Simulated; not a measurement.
# GeH₃O+ (singlet): one geometry, many settings

What do other methods and options give for GeH₃O+ (singlet) at this geometry, and how long do they take?

Program: an electronic-structure code, Gaussian basis. Level of theory: the settings change from run to run. These are calculated values, not measurements.

22 further runs of the same task are left out: 8 that didn't finish, 14 set aside as unsound or not needed.

### Step 1. The system

The geometry is a PBE0/def2-TZVP stationary point (not a proven minimum) of the parent state, kept for this charge and spin. No spin-orbit coupling is included. The filled d shell of Ge may be among the frozen orbitals whatever the setting's name suggests; the logs give the count.

5 atoms, charge 1, spin multiplicity 1.

Atoms are counted from 1 here; the program's logs count them from 0.

Bond lengths: Ge1–O2 1.786 Å, Ge1–H3 1.557 Å, Ge1–H4 1.546 Å, O2–H5 0.960 Å. Angles: O2–Ge1–H3 109.0°, O2–Ge1–H4 103.7°, H3–Ge1–H4 111.8°, Ge1–O2–H5 112.6°.

### Step 2. CISD/cc-pVDZ

in.yaml

```yaml
crystal:
  periodic: [false, false, false]
  atoms:
    - {symbol: Ge, position_ang: [-0.035497, -0.014309, 0.323987]}
    - {symbol: O, position_ang: [0.080354, 0.109526, -1.453845]}
    - {symbol: H, position_ang: [0.751050, -1.272631, 0.795719]}
    - {symbol: H, position_ang: [0.619052, 1.292746, 0.826036]}
    - {symbol: H, position_ang: [-0.087378, -0.727459, -1.893356]}
basis:
  gaussian: {orbitals: cc-pVDZ}
total_charge: 1
hamiltonian: {pseudopotentials: {relativity: scalar}}
correlation: {active_space: {ras: {orbitals: [6, 0, 35], electrons: 12, max_holes: 2, max_particles: 2}, fixed_orbitals: true}}
```

Command:

```bash
$ dft run in.yaml --threads 1 --pin off --events-out ev --progress --plain --max-ram 2393MiB
```

Standard output:

```text
Functional definition: HF
  name "HF"
  cite "Fock, Z. Phys. 61, 126 (1930) doi:10.1007/BF01340294"
  parent pbe
  exchange = exact_x
  correlation = 0
584 factors; integrals over basis functions are off by at most 1.1e-3 eV
mean field evaluation 1: about -59007.3819 eV, gradient 6.4e1 eV
mean field evaluation 2: about -59007.3836 eV, gradient 6.4e1 eV
mean field evaluation 4: about -59015.4262 eV, gradient 4.6e0 eV
mean field evaluation 8: about -59015.5082 eV, gradient 1.8e-1 eV
mean field -59015.50872015 eV, -2168.7799433171 hartree, gradient 2.4e-6 eV, S^2 0.000000; 0 other end points of the search recorded, 0 dependent functions left out
reference -59015.50872015 eV, -2168.7799433171 hartree; 21, 21 occupied and 35, 35 virtual orbitals, 584 factors
state -59023.08260920 eV, -2169.0582786058 hartree
Total energy: -59023.08260920 eV, -2169.0582786058 hartree
Relativity: scalar
```

Run time: 1.2 s. Hardware: 1 thread of Arm Neoverse V2, shared host.

From the report: 62,371 determinants.

### Step 3. MP2 on RHF/cc-pVDZ

in.yaml: that of step 2 with these lines changed.

```diff
@@ -9,5 +9,5 @@
 basis:
-  gaussian: {orbitals: cc-pVDZ}
+  gaussian: {orbitals: cc-pVDZ, fitting: {mean_field: def2-universal-jkfit}}
 total_charge: 1
-hamiltonian: {pseudopotentials: {relativity: scalar}}
-correlation: {active_space: {ras: {orbitals: [6, 0, 35], electrons: 12, max_holes: 2, max_particles: 2}, fixed_orbitals: true}}
+magnetization: {spin_polarized: false}
+correlation: {method: mp2, electrons: all}
```

Same command.

Standard output:

```text
Functional definition: HF
  name "HF"
  cite "Fock, Z. Phys. 61, 126 (1930) doi:10.1007/BF01340294"
  parent pbe
  exchange = exact_x
  correlation = 0
397 factors; integrals over basis functions are off by at most 3.8e-1 eV
mean field evaluation 1: about -58540.4191 eV, gradient 6.4e1 eV
mean field evaluation 2: about -58540.1908 eV, gradient 6.5e1 eV
mean field evaluation 4: about -58548.5000 eV, gradient 9.0e-1 eV
mean field evaluation 8: about -58548.5091 eV, gradient 1.6e-6 eV
mean field -58548.50912160 eV, -2151.6180246140 hartree, gradient 1.6e-6 eV, S^2 0.000000; 0 other end points of the search recorded, 0 dependent functions left out
reference -58548.50912160 eV, -2151.6180246140 hartree; 21, 21 occupied and 35, 35 virtual orbitals, 397 factors
second order -8.49450310 eV of doubles, -0.00000000 eV of singles
Total energy: -58557.00362470 eV, -2151.9301918453 hartree
```

Wall time 0.27 s (1 thread of Arm Neoverse V2, shared host).

### Step 4. BCCD/cc-pVDZ

in.yaml: that of step 3 with these lines changed.

```diff
@@ -9,5 +9,8 @@
 basis:
-  gaussian: {orbitals: cc-pVDZ, fitting: {mean_field: def2-universal-jkfit}}
+  gaussian: {orbitals: cc-pVDZ}
 total_charge: 1
 magnetization: {spin_polarized: false}
-correlation: {method: mp2, electrons: all}
+hamiltonian: {xc: {name: PBE}}
+correlation: {method: bccd, electrons: valence}
+scf: {lower_state_search: full}
+output: {forces: true}
```

Same command.

Standard output (excerpt; [...] marks lines left out):

```text
Functional definition: PBE
  name "PBE"
  cite "Perdew, Burke & Ernzerhof, Phys. Rev. Lett. 77, 3865 (1996) doi:10.1103/PhysRevLett.77.3865"
  parent pbe
[...]
584 factors; integrals over basis functions are off by at most 1.1e-3 eV
[...]
mean field -58593.30045325 eV, -2153.2640756915 hartree, gradient 4.2e-6 eV, S^2 0.000000; 1 other end points of the search recorded, 0 dependent functions left out
10 core orbitals not correlated: weight in the atoms' cores, before any rotation towards them, 1.000 or more for the frozen orbitals, at most 0.000 for the correlated occupied ones
reference -58547.45052918 eV, -2151.5791220602 hartree; 11, 11 occupied and 35, 35 virtual orbitals, 584 factors
second order -9.13047705 eV of doubles, -0.82383387 eV of singles
cycle   1  -9.06952804 eV  change    8.5e-1 eV  update   1.7e-1
[...]
cycle  12  -9.70344233 eV  change   -1.6e-5 eV  update   7.7e-6
[...]
Total energy: -58557.15397152 eV, -2151.9357169887 hartree
Atom 0 at    -0.035497    -0.014309     0.323987 Å, force     3.204175     0.340289    -1.788670 eV/Å
Atom 1 at     0.080354     0.109526    -1.453845 Å, force    -0.894523     0.440277     1.906727 eV/Å
Atom 2 at     0.751050    -1.272631     0.795719 Å, force    -1.169518    -0.275529     0.257626 eV/Å
Atom 3 at     0.619052     1.292746     0.826036 Å, force    -1.082257     0.179873     0.255621 eV/Å
Atom 4 at    -0.087378    -0.727459    -1.893356 Å, force    -0.057877    -0.684909    -0.631305 eV/Å
Dipole moment:    -0.208553    -0.335080     0.324759 e Å
```

It took 5.5 s on 1 thread of Arm Neoverse V2, shared host.

From the report: correlation -9.7034 eV; largest double amplitude 0.07.

### Step 5. CASSCF(12,7)/cc-pVDZ

in.yaml: that of step 4 with these lines changed.

```diff
@@ -11,6 +11,2 @@
 total_charge: 1
-magnetization: {spin_polarized: false}
-hamiltonian: {xc: {name: PBE}}
-correlation: {method: bccd, electrons: valence}
-scf: {lower_state_search: full}
-output: {forces: true}
+correlation: {active_space: {window: {electrons: 12, orbitals: 7}, states: [{multiplicity: 1, weights: [1, 1, 1, 1]}, {multiplicity: 3, weights: [1]}], root: 2}}
```

The command is unchanged.

Standard output:

```text
Functional definition: HF
  name "HF"
  cite "Fock, Z. Phys. 61, 126 (1930) doi:10.1007/BF01340294"
  parent pbe
  exchange = exact_x
  correlation = 0
1082 factors; integrals over basis functions are off by at most 1.8e-7 eV
mean field evaluation 1: about -58540.4179 eV, gradient 6.4e1 eV
mean field evaluation 2: about -58540.4207 eV, gradient 6.4e1 eV
mean field evaluation 4: about -58548.4308 eV, gradient 4.6e0 eV
mean field evaluation 8: about -58548.5107 eV, gradient 1.8e-1 eV
mean field -58548.51118207 eV, -2151.6181003346 hartree, gradient 2.2e-6 eV, S^2 0.000000; 0 other end points of the search recorded, 0 dependent functions left out
reference -58548.51118207 eV, -2151.6181003346 hartree; 21, 21 occupied and 35, 35 virtual orbitals, 1082 factors
state -58548.55269064 eV, -2151.6196257468 hartree
state -58545.62612391 eV, -2151.5120764029 hartree
state -58543.31292855 eV, -2151.4270680416 hartree
state -58542.68252890 eV, -2151.4039012815 hartree
state -58546.18118669 eV, -2151.5324745841 hartree
Total energy: -58543.31292855 eV, -2151.4270680416 hartree
```

It took 2.6 s on 1 thread of Arm Neoverse V2, shared host.

From the report: 49 determinants; active occupations (of the averaged states) 2.00, 1.99, 1.99, 1.80, 1.79, 1.59, 0.84.

### Step 6. NEVPT2(8,5)/6-31G*

in.yaml: that of step 5 with these lines changed.

```diff
@@ -9,4 +9,4 @@
 basis:
-  gaussian: {orbitals: cc-pVDZ}
+  gaussian: {orbitals: "6-31G*"}
 total_charge: 1
-correlation: {active_space: {window: {electrons: 12, orbitals: 7}, states: [{multiplicity: 1, weights: [1, 1, 1, 1]}, {multiplicity: 3, weights: [1]}], root: 2}}
+correlation: {method: sc_nevpt2, electrons: outside_noble_gas, active_space: {window: {electrons: 8, orbitals: 5}}}
```

Same command.

Standard output:

```text
Functional definition: HF
  name "HF"
  cite "Fock, Z. Phys. 61, 126 (1930) doi:10.1007/BF01340294"
  parent pbe
  exchange = exact_x
  correlation = 0
531 factors; integrals over basis functions are off by at most 5.9e-4 eV
mean field evaluation 1: about -58533.0772 eV, gradient 6.4e1 eV
mean field evaluation 2: about -58533.0897 eV, gradient 6.4e1 eV
mean field evaluation 4: about -58541.0917 eV, gradient 5.0e0 eV
mean field evaluation 8: about -58541.1720 eV, gradient 5.8e-1 eV
mean field -58541.17568630 eV, -2151.3485258374 hartree, gradient 3.0e-6 eV, S^2 0.000000; 0 other end points of the search recorded, 0 dependent functions left out
reference -58541.17568630 eV, -2151.3485258374 hartree; 21, 21 occupied and 35, 35 virtual orbitals, 531 factors
state -58541.92721587 eV, -2151.3761440399 hartree
state -58541.92721587 eV, -2151.3761440399 hartree; corrected -58548.02576120 eV, -2151.6002614470 hartree
Total energy: -58548.02576120 eV, -2151.6002614470 hartree
```

It took 3.4 s on 1 thread of Arm Neoverse V2, shared host.

From the report: 25 determinants; active occupations 2.00, 2.00, 2.00, 1.94, 0.06.

### Step 7. BCCD/cc-pVDZ

in.yaml: that of step 6 with these lines changed.

```diff
@@ -9,4 +9,8 @@
 basis:
-  gaussian: {orbitals: "6-31G*"}
+  gaussian: {orbitals: cc-pVDZ}
 total_charge: 1
-correlation: {method: sc_nevpt2, electrons: outside_noble_gas, active_space: {window: {electrons: 8, orbitals: 5}}}
+magnetization: {spin_polarized: true, initial_magnetization: 0}
+hamiltonian: {xc: {name: r2SCAN}}
+correlation: {method: bccd, electrons: outside_noble_gas}
+scf: {omitted_lower_state_checks: [cluster_reference]}
+output: {forces: true}
```

Same command.

Standard output (excerpt; [...] marks lines left out):

```text
Functional definition: r2SCAN
  name "r2SCAN"
  cite "Furness, Kaplan, Ning, Perdew & Sun, J. Phys. Chem. Lett. 11, 8208 (2020) doi:10.1021/acs.jpclett.0c02405"
  cite "Furness, Kaplan, Ning, Perdew & Sun, J. Phys. Chem. Lett. 11, 9248 (2020) doi:10.1021/acs.jpclett.0c03077"
  parent r2scan
[...]
584 factors; integrals over basis functions are off by at most 1.1e-3 eV
[...]
mean field -58602.62997891 eV, -2153.6069294358 hartree, gradient 1.3e-6 eV, S^2 0.000000; 0 other end points of the search recorded, 0 dependent functions left out
15 core orbitals not correlated: weight in the atoms' cores, before any rotation towards them, 0.994 or more for the frozen orbitals, at most 0.006 for the correlated occupied ones
reference -58547.72572540 eV, -2151.5892353348 hartree; 6, 6 occupied and 35, 35 virtual orbitals, 584 factors
second order -8.36265300 eV of doubles, -0.44671330 eV of singles
cycle   1  -8.21838633 eV  change    5.6e-1 eV  update   1.5e-1
[...]
cycle  15  -8.77763043 eV  change   -1.3e-6 eV  update   6.2e-7
[...]
Total energy: -58556.50335584 eV, -2151.9118073035 hartree
Atom 0 at    -0.035497    -0.014309     0.323987 Å, force     3.119065     0.341486    -1.805029 eV/Å
Atom 1 at     0.080354     0.109526    -1.453845 Å, force    -0.898160     0.421653     1.865560 eV/Å
Atom 2 at     0.751050    -1.272631     0.795719 Å, force    -1.122793    -0.341717     0.289102 eV/Å
Atom 3 at     0.619052     1.292746     0.826036 Å, force    -1.042022     0.251540     0.292578 eV/Å
Atom 4 at    -0.087378    -0.727459    -1.893356 Å, force    -0.056090    -0.672962    -0.642210 eV/Å
Dipole moment:    -0.217367    -0.335552     0.331580 e Å
Checks for a lower state left out: cluster_reference
```

It took 12 s on 1 thread of Arm Neoverse V2, shared host.

From the report: ⟨S²⟩ of the determinant 0.000 (pure singlet: 0.00); correlation -8.7776 eV; largest double amplitude 0.07.

### Step 8. MP2 on UHF/STO-3G

in.yaml: that of step 7 with these lines changed.

```diff
@@ -9,8 +9,7 @@
 basis:
-  gaussian: {orbitals: cc-pVDZ}
+  gaussian: {orbitals: STO-3G}
 total_charge: 1
 magnetization: {spin_polarized: true, initial_magnetization: 0}
-hamiltonian: {xc: {name: r2SCAN}}
-correlation: {method: bccd, electrons: outside_noble_gas}
-scf: {omitted_lower_state_checks: [cluster_reference]}
-output: {forces: true}
+correlation: {method: mp2, electrons: outside_noble_gas}
+accuracy: high
+scf: {lower_state_search: full}
```

The command is unchanged.

Standard output (excerpt; [...] marks lines left out):

```text
Functional definition: HF
  name "HF"
  cite "Fock, Z. Phys. 61, 126 (1930) doi:10.1007/BF01340294"
  parent pbe
[...]
380 factors; integrals over basis functions are off by at most 3.3e-9 eV
[...]
mean field -57880.99359856 eV, -2127.0872816005 hartree, gradient 2.4e-8 eV, S^2 0.684908; 9 other end points of the search recorded, 0 dependent functions left out
15 core orbitals not correlated, not the lowest: weight in the atoms' cores, before any rotation towards them, 0.631 or more for the frozen orbitals, at most 0.335 for the correlated occupied ones
reference -57880.99359856 eV, -2127.0872816005 hartree; 6, 6 occupied and 5, 5 virtual orbitals, 380 factors
second order -1.79309369 eV of doubles, -0.00000000 eV of singles
Total energy: -57882.78669225 eV, -2127.1531765781 hartree
```

Run time: 0.57 s. Hardware: 1 thread of Arm Neoverse V2, shared host.

From the report: ⟨S²⟩ of the determinant 0.685 (pure singlet: 0.00). The determinant is far from a pure spin state, so its energy mixes those of several spin states (harmless only where they are near-degenerate, as at dissociation).

### Step 9. CCSD on RHF/aug-cc-pVDZ

in.yaml: that of step 8 with these lines changed.

```diff
@@ -9,7 +9,5 @@
 basis:
-  gaussian: {orbitals: STO-3G}
+  gaussian: {orbitals: aug-cc-pVDZ}
 total_charge: 1
-magnetization: {spin_polarized: true, initial_magnetization: 0}
-correlation: {method: mp2, electrons: outside_noble_gas}
-accuracy: high
-scf: {lower_state_search: full}
+magnetization: {spin_polarized: false}
+correlation: {method: ccsd, electrons: outside_noble_gas}
```

Launched as before.

Standard output (excerpt; [...] marks lines left out):

```text
Functional definition: HF
  name "HF"
  cite "Fock, Z. Phys. 61, 126 (1930) doi:10.1007/BF01340294"
  parent pbe
[...]
878 factors; integrals over basis functions are off by at most 7.6e-4 eV
[...]
mean field -58548.85635658 eV, -2151.6307852643 hartree, gradient 2.6e-6 eV, S^2 0.000000; 0 other end points of the search recorded, 0 dependent functions left out
15 core orbitals not correlated: weight in the atoms' cores, before any rotation towards them, 0.996 or more for the frozen orbitals, at most 0.005 for the correlated occupied ones
reference -58548.85635658 eV, -2151.6307852643 hartree; 6, 6 occupied and 65, 65 virtual orbitals, 878 factors
second order -8.10690720 eV of doubles, -0.00000000 eV of singles
cycle   1  -8.22709809 eV  change   -1.2e-1 eV  update   1.1e-1
[...]
cycle  13  -8.64592572 eV  change    8.7e-6 eV  update   8.4e-6
Total energy: -58557.50228230 eV, -2151.9485171739 hartree
```

Run time: 2.4 s. Hardware: 1 thread of Arm Neoverse V2, shared host.

From the report: correlation -8.6459 eV; T1 0.028; largest double amplitude 0.06.

### Step 10. NEVPT2(2,7)/cc-pVDZ

in.yaml: that of step 9 with these lines changed.

```diff
@@ -9,5 +9,6 @@
 basis:
-  gaussian: {orbitals: aug-cc-pVDZ}
+  gaussian: {orbitals: cc-pVDZ}
 total_charge: 1
-magnetization: {spin_polarized: false}
-correlation: {method: ccsd, electrons: outside_noble_gas}
+correlation: {method: sc_nevpt2, electrons: outside_noble_gas, active_space: {window: {electrons: 2, orbitals: 7}}}
+accuracy: high
+output: {forces: true}
```

The command is unchanged.

Standard output (excerpt; [...] marks lines left out):

```text
Functional definition: HF
  name "HF"
  cite "Fock, Z. Phys. 61, 126 (1930) doi:10.1007/BF01340294"
  parent pbe
[...]
1203 factors; integrals over basis functions are off by at most 4.6e-9 eV
[...]
mean field -58548.51118223 eV, -2151.6181003407 hartree, gradient 1.1e-8 eV, S^2 0.000000; 0 other end points of the search recorded, 0 dependent functions left out
reference -58548.51118223 eV, -2151.6181003407 hartree; 21, 21 occupied and 35, 35 virtual orbitals, 1203 factors
state -58549.39773598 eV, -2151.6506805902 hartree
state -58549.39773598 eV, -2151.6506805902 hartree; corrected -58555.86985948 eV, -2151.8885267418 hartree
state -58549.36131151 eV, -2151.6493420155 hartree
state -58549.36131151 eV, -2151.6493420155 hartree; corrected -58556.01790378 eV, -2151.8939672695 hartree
state -58549.36131151 eV, -2151.6493420155 hartree; corrected -58556.01790378 eV, -2151.8939672695 hartree
the orbitals are reached from a further start. From the first start the search ends at -58549.39770708 eV, -2151.6506795279 hartree
[...]
WARN: the results are in doubt because another end's mean lies 0.036 eV lower, and its corrected mean 0.148 eV higher
Total energy: -58556.01790378 eV, -2151.8939672695 hartree
Atom 0 at    -0.035497    -0.014309     0.323987 Å, force     3.283118     0.688081    -2.128197 eV/Å
Atom 1 at     0.080354     0.109526    -1.453845 Å, force    -0.888646     0.446763     2.210843 eV/Å
Atom 2 at     0.751050    -1.272631     0.795719 Å, force    -1.094022    -0.428915     0.306980 eV/Å
Atom 3 at     0.619052     1.292746     0.826036 Å, force    -1.196026     0.037887     0.250644 eV/Å
Atom 4 at    -0.087378    -0.727459    -1.893356 Å, force    -0.104424    -0.743817    -0.640270 eV/Å
Dipole moment:    -0.234832    -0.347561     0.371306 e Å
In doubt: another end's mean lies 0.036 eV lower, and its corrected mean 0.148 eV higher
```

Run time: 20 s. Hardware: 1 thread of Arm Neoverse V2, shared host.

From the report: 49 determinants; active occupations 1.95, 0.03, 0.01, 0.00, 0.00, 0.00, 0.00. Mind the lines of doubt at the end of the log.

### Step 11. The runs in one table

Where basis and cores are those of an earlier RCCSDT(Q)/cc-pVDZ run (-58557.0610 eV), and the state is the same kind, the miss against it is given. † marks a result that the program doubts.

| level | correlated | functions | energy (eV) | from RCCSDT(Q) (meV) | time |
| --- | --- | --- | --- | --- | --- |
| CISD/cc-pVDZ (relativity set) | outside noble gas | 56 | -59023.0826 |  | 1.2 s |
| MP2 on RHF/cc-pVDZ | all | 56 | -58557.0036 |  | 0.27 s |
| BCCD/cc-pVDZ (on PBE orbitals) | valence | 56 | -58557.1540 |  | 5.5 s |
| CASSCF(12,7)/cc-pVDZ (excited root 2 of an average) |  | 56 | -58543.3129 |  | 2.6 s |
| NEVPT2(8,5)/6-31G* | outside noble gas | 56 | -58548.0258 |  | 3.4 s |
| BCCD/cc-pVDZ (on r2SCAN orbitals) | outside noble gas | 56 | -58556.5034 | 557.7 | 12 s |
| MP2 on UHF/STO-3G | outside noble gas | 26 | -57882.7867 |  | 0.57 s |
| CCSD on RHF/aug-cc-pVDZ | outside noble gas | 86 | -58557.5023 |  | 2.4 s |
| NEVPT2(2,7)/cc-pVDZ † | outside noble gas | 56 | -58556.0179 | 1043.1 | 20 s |

### Step 12. Summary of results

```
quantity                        value
    runs                            9
quickest   MP2 on RHF/cc-pVDZ, 0.27 s
 slowest  NEVPT2(2,7)/cc-pVDZ †, 20 s
```

What this shows: Total energies in different bases, with other cores or another treatment of relativity can't be set against each other. NEVPT2(2,7)/cc-pVDZ † took 72 times as long as MP2 on RHF/cc-pVDZ; the jobs differ in more than the method. Among the correlated runs with a miss given, it spans +558 to +1043 meV. Cores frozen from Kohn-Sham orbitals shift the total energy.
